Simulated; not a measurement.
# KF: a trial structure relaxed, part 3 of 3

Aim: relax KF from this start, CaSi type (Cmcm, No. 63), and see where it ends.

DFT PBE, scalar-relativistic, plane waves, PAW. The steps go on from the part before.

## (6) Changed: mp_grid.grid [5, 5, 4], occupations.method cold, occupations.width 0.01

File input.yaml:

```yaml
crystal:
  lattice:
    - [1.7798452622, -5.5514686832, 0.0]
    - [1.7798452622, 5.5514686832, 0.0]
    - [0.0, 0.0, 3.9796260193]
  atoms:
    - { symbol: K, position: [0.6282143773, 0.3717856227, 0.25] }
    - { symbol: K, position: [0.3717856227, 0.6282143773, 0.75] }
    - { symbol: F, position: [0.8691996075, 0.1308003925, 0.25] }
    - { symbol: F, position: [0.1308003925, 0.8691996075, 0.75] }
basis:
  ecutwfc: 420
kpoints:
  mp_grid: { grid: [5, 5, 4] }
hamiltonian:
  xc: pbe
scf:
  occupations: { method: cold, width: 0.01 }
output:
  forces: true
  eigenvalues: true
  stress: true
```

On the command line:

```console
dft run input.yaml --threads 1 --pin off --max-ram 2560MiB --backend cpu --events-out ev --progress --plain --runs-dir out
```

What it wrote:

```text
Warning: RAYON_NUM_THREADS=1 ignored (pool sized by the plan → 1); use --threads N
Engine: dft, aarch64-unknown-linux-gnu
Pseudopotentials: kind: paw
Pseudopotential: K, paw, valence charge 9, recommended cutoff 420 eV (normal), K.paw
Pseudopotential: F, paw, valence charge 7, recommended cutoff 420 eV (normal), F.paw
Functional definition: PBE
  parameter kappa = 0.804
  parameter beta = 0.06672455060314922
  exchange = pbe_x(kappa = kappa, mu = beta*pi^2/3)
  correlation = pbe_c(beta = beta)
Crystal: 4 atoms, lattice volume = 78.643 Å³
Basis set: ecut = 420 eV, 1547 PW (Γ), exchange–correlation on 80×80×54 points (8 copies of the dense FFT grid, shifted against one another)
Bands: 20, of which v1, the nominal top of the filled ones, is band 16 counted from 1 (15 counted from 0)
Symmetry: 8 space group operations
Space group: Cmcm (ITA 63), of the structure as read, at distance tolerance 4.3e-5 Å
k-points: 27 of 100
Non-local potential: K, projectors of the file, l = 0: 3, l = 1: 2, l = 2: 2
Non-local potential: F, projectors of the file, l = 0: 2, l = 1: 2, l = 2: 1
PAW form: soft (Blöchl's): semilocal exchange-correlation on the pseudo side does not see the compensation charge
PAW one-centre angular grid: K, 110 points (default); XC on 64 Gauss nodes
PAW one-centre angular grid: F, 110 points (default); XC on 64 Gauss nodes
Initial density: superposition of atomic densities (neutral atoms: chi_scale 0, normalization atom), corrected by the library's trained network
Initial wavefunctions: pseudopotential atomic-orbital guess
Functional: x = pbe(κ = 0.804, μ = 0.2195149727645171), c = pbe(β = 0.06672455060314922)
SCF iter   1: F=—  HF=-4697.332015 eV  |F-HF|=—  |Δ(HF+E_count)|=         —  Δρ=6.81e-4  dr2=3.41e-4  ethr=1.77e-3  ⟨swp⟩=6.6  Hψ=2799  notcnv=0
preconditioner: auto → none  [insulator: Δε(μ)=5.760 eV  Ē_g=16.131 eV  σ=0.010 eV  W_gap=1.00  n_scr=14 (ndim 8)  ℏωp=22.2 eV  f_vac=0.110  D(μ)=0.00/eV (n_scr^D=0)  ε∞_Penn≈2.9]
SCF iter   2: F=—  HF=-4697.331066 eV  |F-HF|=—  |Δ(HF+E_count)|=   9.48e-4  S|Δr|=    0.00e0  Δρ=3.71e-4  dr2=1.25e-4  ethr=1.07e-6  ⟨swp⟩=2.2  Hψ=1300  notcnv=0
SCF iter   3: F=—  HF=-4697.331070 eV  |F-HF|=—  |Δ(HF+E_count)|=   3.15e-6  S|Δr|=    0.00e0  Δρ=1.75e-4  dr2=1.51e-5  ethr=3.89e-7  ⟨swp⟩=2.1  Hψ=721  notcnv=0
SCF iter   4: F=—  HF=-4697.330989 eV  |F-HF|=—  |Δ(HF+E_count)|=   8.09e-5  S|Δr|=    0.00e0  Δρ=6.50e-5  dr2=3.87e-6  ethr=4.71e-8  ⟨swp⟩=2.0  Hψ=974  notcnv=0
SCF iter   5: F=—  HF=-4697.330988 eV  |F-HF|=—  |Δ(HF+E_count)|=   4.91e-7  S|Δr|=    0.00e0  Δρ=4.53e-5  dr2=1.11e-6  ethr=1.21e-8  ⟨swp⟩=2.0  Hψ=858  notcnv=0
SCF iter   6: F=—  HF=-4697.330988 eV  |F-HF|=—  |Δ(HF+E_count)|=   7.45e-8  S|Δr|=    0.00e0  Δρ=1.38e-5  dr2=2.20e-7  ethr=3.47e-9  ⟨swp⟩=2.0  Hψ=718  notcnv=0
SCF iter   7: F=-4697.330988 eV  HF=-4697.330988 eV  |F-HF|=2.14e-9  |Δ(HF+E_count)|=   4.60e-8  S|Δr|=    0.00e0  Δρ=1.36e-6  dr2=7.66e-10  ethr=3.13e-10  ⟨swp⟩=5.0  Hψ=2330  notcnv=0
SCF 1 converged in 7 iterations: F = -4697.330988 eV  dr2 = 7.66e-10
SCF converged after 7 iterations
Stability not checked: this state was not tested for a lower state beside it, because cold or Methfessel-Paxton smearing, or corrected tetrahedra, fill the levels in a way that the test cannot read (fill_not_monotonic; see scf.lower_state_search)
Free energy (F): -4697.330988 eV
Harris-Foulkes:  -4697.330988 eV  (|F-HF|=2.14e-9)
Internal energy: -4697.330988 eV  (E = F + TS)
E sigma→0 (E₀):  -4697.330988 eV
Fermi energy:    4.322036 eV
Step filling:    the computed levels leave a gap of 5.7684 eV = 576.8 smearing widths at the electron count; against every level under it full and every level over it empty, smearing changes F+E_penalty+E_count by +0.00e0 meV and its σ→0 estimate by +0.00e0 meV
--- Per-component energies (eV) ---
  E_band       = -259.075531
  E_kinetic    = 923.367136
  E_local      = -2246.028318  (includes V_loc(G=0)·N_el)
  E_nonlocal   = 171.781492
  E_hartree    = 809.316191
  E_xc         = -432.544851
  E_vxc        = -537.638921  (∫ρ·V_xc dr)
  E_paw        = -1964.205962  (= ΣΔE_a)
  E_vpaw       = -189.193735  (= ΣTr[D̂ρ^β])
  E_aug_tail   = 0.004120  (compensation charges beyond the density's cutoff)
  E_ewald      = -1959.020797
  E_smearing   = -0.000000  (= −TS)
  E_closure    = -0.000000  (closes the sum)
  Σ components = -4697.330988   (vs F -4697.330988, Δ=0.00e0)
--- Forces (eV/Å), atoms counted from 1 ---
  atom   1  K      0.00000000    -0.00827319     0.00000000
  atom   2  K      0.00000000     0.00827319     0.00000000
  atom   3  F      0.00000000    -0.00483704     0.00000000
  atom   4  F      0.00000000     0.00483704     0.00000000
  max |Σ_I F_I| component: 1.73e-18 eV/Å
--- Stress (GPa, compression-positive) ---
        0.003519       0.000000       0.000000
        0.000000       0.022263       0.000000
        0.000000       0.000000      -0.015390
  P = ⅓ Tr σ = 0.0035 GPa (0.035 kbar)
--- Band table (eV; the first three rows and the last of 27) ---
  k-point 0: bands = ["-25.1445", "-25.0334", "-17.2817", "-17.2597", "-8.9875", "-8.6353", "-8.3873", "-8.3860", "-8.3780", "-8.3667", "0.9573", "1.2401", "1.3862", "1.3906", "1.4006", "1.4041", "7.1992", "9.8220", "10.7880", "11.0528"]
  k-point 1: bands = ["-25.1171", "-25.0383", "-17.3108", "-17.2962", "-8.8976", "-8.6025", "-8.4392", "-8.3991", "-8.3636", "-8.3489", "0.9829", "0.9984", "1.0859", "1.2759", "1.2823", "1.3174", "8.0917", "10.2225", "10.7867", "11.0909"]
  k-point 2: bands = ["-25.0663", "-25.0663", "-17.3363", "-17.3363", "-8.6948", "-8.6948", "-8.4496", "-8.4496", "-8.3353", "-8.3353", "0.7774", "0.7774", "1.1401", "1.1401", "1.1650", "1.1650", "9.7965", "9.7965", "10.8338", "10.8338"]
  k-point 26: bands = ["-25.0656", "-25.0656", "-17.3432", "-17.3432", "-8.7371", "-8.7371", "-8.3648", "-8.3648", "-8.3362", "-8.3362", "0.5984", "0.5984", "1.1758", "1.1758", "1.1760", "1.1760", "10.0545", "10.0545", "11.2544", "11.2544"]
```

Wall time 2.7 s (1 thread of Arm Neoverse V1, shared host); peak memory 0.32 GiB.

```csv
run,ending,energy change,pressure (GPa),gap (eV),force (eV/Å),cycles,time
step 5,converged,0,0.0,5.77,0.01,-,66 s
variant,converged,0.0 meV/atom (σ→0),0.0,5.77,0.01,7,2.7 s
```

Changing the k-point mesh and smearing leaves the energy as it was (0.0 meV/atom).

## (7) Ranking

What follows sums up all 3 parts.

Formation energies count from the elements, computed with the same settings in runs not shown here.

Rows marked E are candidates relaxed earlier by the same steps.

| candidate | start | space group at the end | atoms | volume (Å³/atom) | energy above the lowest (meV/atom) | gap on the mesh (eV) | formation energy (eV/atom) |
| --- | --- | --- | --- | --- | --- | --- | --- |
| E1 | structure listed in a database for this formula (Fm-3m, No. 225) | Fm-3m | 2 | 19.91 | 0.0 | 5.96 | -2.713 |
| A | CaSi type (Cmcm, No. 63) | Cmcm | 4 | 19.66 | 68.7 | 5.77 | -2.644 |
| E2 | structure listed in a database for this formula (Pm-3m, No. 221) | Pm-3m | 2 | 17.31 | 102.9 | 6.27 | -2.610 |
| E3 | AuCd (B19) type (Pmma, No. 51) | Pm-3m | 2 | 17.29 | 103.0 | 6.28 | -2.610 |

In words: The lowest is E1, in Fm-3m; A follows 69 meV/atom higher. Other structures, not tried here, may lie lower. With -2.71 eV/atom the lowest lies under the elements, which doesn't yet make it stable against other compounds of them.

The gaps are Kohn-Sham values of a semilocal functional, not quasiparticle or optical gaps. Such gaps usually fall short of the measured ones.
